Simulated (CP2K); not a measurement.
# HBr (SMILES Br): PM3

What is the vertical singlet–triplet gap of HBr at PM3? 

The calculation is run with CP2K 2026.2.

17 further runs of the same task are left out: 13 that didn't finish, 4 set aside as unsound or not needed.

**What was measured.**

From NIST CCCBDB, for the gas: dipole moment 0.83 D.

The runs below are set against these values where they give the same quantity.

## Step 1: Starting point

HBr: 2 atoms, total charge 0, spin state singlet. As SMILES, `Br`. Geometry: relaxed at PBE0-D4/def2-TZVP.

Bond lengths: Br1–H2 1.420 Å.

## Step 2: The energy at PM3

Input file job.inp:

```
&GLOBAL
  PROJECT_NAME job
  RUN_TYPE ENERGY
  PRINT_LEVEL MEDIUM
&END GLOBAL

&FORCE_EVAL
  METHOD Quickstep
  &DFT
    &QS
      METHOD PM3
      EPS_DEFAULT 1.0E-10
      &SE
        &COULOMB
          CUTOFF [angstrom] 50
          RC_RANGE [angstrom] 0
        &END COULOMB
        &EXCHANGE
          CUTOFF [angstrom] 50
          RC_RANGE [angstrom] 0
        &END EXCHANGE
      &END SE
    &END QS
    &POISSON
      PERIODIC NONE
      POISSON_SOLVER ANALYTIC
    &END POISSON
    &SCF
      SCF_GUESS ATOMIC
      EPS_SCF 1.0E-07
      MAX_SCF 80
      ADDED_MOS 4
      &DIAGONALIZATION
        ALGORITHM STANDARD
      &END DIAGONALIZATION
      &MIXING
        METHOD DIRECT_P_MIXING
        ALPHA 0.4
      &END MIXING
    &END SCF
    &PRINT
      &MOMENTS
        PERIODIC F
        REFERENCE COM
        MAX_MOMENT 1
      &END MOMENTS
      &MO ON
        ENERGIES T
        OCCUPATION_NUMBERS T
        NDIGITS 6
        &EACH
          QS_SCF 0
        &END EACH
        ADD_LAST NUMERIC
      &END MO
      &HIRSHFELD OFF
      &END HIRSHFELD
    &END PRINT
  &END DFT
  &SUBSYS
    &CELL
      ABC 13.2 12.4 12.6
      PERIODIC NONE
    &END CELL
    &COORD
      Br     5.996780     6.417960     5.994950
      H      7.203220     5.982040     6.605050
    &END COORD
  &END SUBSYS
&END FORCE_EVAL
```

On the command line:

```bash
$ OMP_NUM_THREADS=1 cp2k.psmp -i job.inp > job.out 2>&1
```

Log:

```text
CP2K| version string:                                       CP2K version 2026.2
[...]
 GLOBAL| Method name                                                        CP2K
[...]
 GLOBAL| Run type                                                         ENERGY
[...]
 *** WARNING in qs_environment.F:2210 :: More added MOs requested than     ***
 *** available. The full set of unoccupied MOs will be used. Use           ***
 *** 'ADDED_MOS -1' to always use all available MOs and to get rid of this ***
[...]
                             - Atoms:                                          2
[...]
                             - Spherical basis functions:                      5
[...]
 Number of electrons:                                                          8
[...]
     1 P_Mix/Diag. 0.40E+00    0.0     0.64620283       -12.9897592352 -1.30E+01
[...]
    14 DIIS/Diag.  0.20E-08    0.0     0.00000003       -13.5524829397 -5.94E-10
  *** SCF run converged in    14 steps ***
  Core-core repulsion energy [eV]:                             62.00599491507129
  Core Hamiltonian energy [eV]:                              -627.67787727906091
  Two-electron integral energy [eV]:                          393.78013376707810
  Electronic energy [eV]:                                    -430.78781039552177
  Total energy [eV]:                                         -368.78181548045046
  Atomic reference energy [eV]:                               369.03213043556241
  Heat of formation [kcal/mol]:                                 5.77240045274554
[...]
 SE_DIPOLE| Moment [Debye]         -1.05524326       0.38128845      -0.53363940
 SE_DIPOLE| Derivative [a.u.]       0.00000000       0.00000000       0.00000000
 ENERGY| Total FORCE_EVAL ( QS ) energy [hartree]            -13.552482939657491
[...]
```

It took 0.22 s on 1 thread of Arm Neoverse V2, shared host.

## Step 3: The triplet, same level

Input file mol.inp:

```
&GLOBAL
 PROJECT_NAME mol
 RUN_TYPE ENERGY
 PRINT_LEVEL MEDIUM
&END

&FORCE_EVAL
 METHOD QS
 &DFT
  MULTIPLICITY 3
  UNRESTRICTED_KOHN_SHAM T
  &QS
   METHOD PM3
   EPS_DEFAULT 1.0E-10
   &SE
    &COULOMB
     CUTOFF [angstrom] 50
     RC_RANGE [angstrom] 0
    &END
    &EXCHANGE
     CUTOFF [angstrom] 50
     RC_RANGE [angstrom] 0
    &END
   &END
  &END
  &POISSON
   PERIODIC NONE
   POISSON_SOLVER ANALYTIC
  &END
  &SCF
   SCF_GUESS ATOMIC
   EPS_SCF 1.0E-07
   MAX_SCF 80
   ADDED_MOS 4
   &DIAGONALIZATION
    ALGORITHM STANDARD
   &END
   &MIXING
    METHOD DIRECT_P_MIXING
    ALPHA 0.4
   &END
  &END
  &PRINT
   &MOMENTS
    PERIODIC F
    REFERENCE COM
    MAX_MOMENT 1
   &END
   &MO ON
    ENERGIES T
    OCCUPATION_NUMBERS T
    NDIGITS 6
    &EACH
     QS_SCF 0
    &END
    ADD_LAST NUMERIC
   &END
   &HIRSHFELD OFF
   &END
  &END
 &END
 &SUBSYS
  &CELL
   ABC 13.2 12.4 12.6
   PERIODIC NONE
  &END
  &COORD
   Br     5.996780     6.417960     5.994950
   H      7.203220     5.982040     6.605050
  &END
 &END
&END
```

On the command line:

```bash
$ OMP_NUM_THREADS=1 cp2k.psmp mol.inp > mol.out
```

Log:

```text
CP2K| version string:                                       CP2K version 2026.2
[...]
 GLOBAL| Method name                                                        CP2K
[...]
 GLOBAL| Run type                                                         ENERGY
[...]
 *** WARNING in qs_environment.F:2191 :: More ADDED_MOs requested for beta ***
 *** spin than available.                                                  ***
 *** WARNING in qs_environment.F:2210 :: More added MOs requested than     ***
 *** available. The full set of unoccupied MOs will be used. Use           ***
 *** 'ADDED_MOS -1' to always use all available MOs and to get rid of this ***
[...]
                             - Atoms:                                          2
[...]
                             - Spherical basis functions:                      5
[...]
 Number of electrons:                                                          5
[...]
     1 P_Mix/Diag. 0.40E+00    0.0     0.79097118       -12.9897592352 -1.30E+01
[...]
    13 DIIS/Diag.  0.16E-07    0.0     0.00000002       -13.4211115172 -2.10E-13
  *** SCF run converged in    13 steps ***
  Core-core repulsion energy [eV]:                             62.00599491507129
  Core Hamiltonian energy [eV]:                              -603.02885864174596
  Two-electron integral energy [eV]:                          351.63169289887065
  Electronic energy [eV]:                                    -427.21301219231060
  Total energy [eV]:                                         -365.20701727723929
  Atomic reference energy [eV]:                               369.03213043556241
  Heat of formation [kcal/mol]:                                88.20921193873654
[...]
 SE_DIPOLE| Moment [Debye]          1.47279488      -0.53216136       0.74479639
 SE_DIPOLE| Derivative [a.u.]       0.00000000       0.00000000       0.00000000
 ENERGY| Total FORCE_EVAL ( QS ) energy [hartree]            -13.421111517239007
[...]
```

Wall time 0.22 s (1 thread of Arm Neoverse V2, shared host).

## Step 4: Results

At PM3:

| quantity | value |
| --- | --- |
| singlet: total energy | -13.55248 Eh |
| singlet: dipole moment | 1.24 D |
| singlet: HOMO energy | -12.28 eV |
| singlet: LUMO energy | -0.03 eV |
| singlet: HOMO–LUMO gap | 12.26 eV |
| singlet: heat of formation | 5.8 kcal/mol |
| triplet: total energy | -13.42111 Eh |
| triplet: dipole moment | 1.73 D |
| triplet: HOMO energy (highest over α and β) | -8.56 eV |
| triplet: LUMO energy (lowest over α and β) | -3.74 eV |
| triplet: heat of formation | 88.2 kcal/mol |
| vertical energy of the triplet above the singlet | 3.575 eV |

What this shows: At this shape the triplet lies 3.57 eV (82 kcal/mol) above the singlet. Experiment gives 0.83 D for the dipole moment (NIST CCCBDB), so the computed value is 0.41 D (50 %) too high.
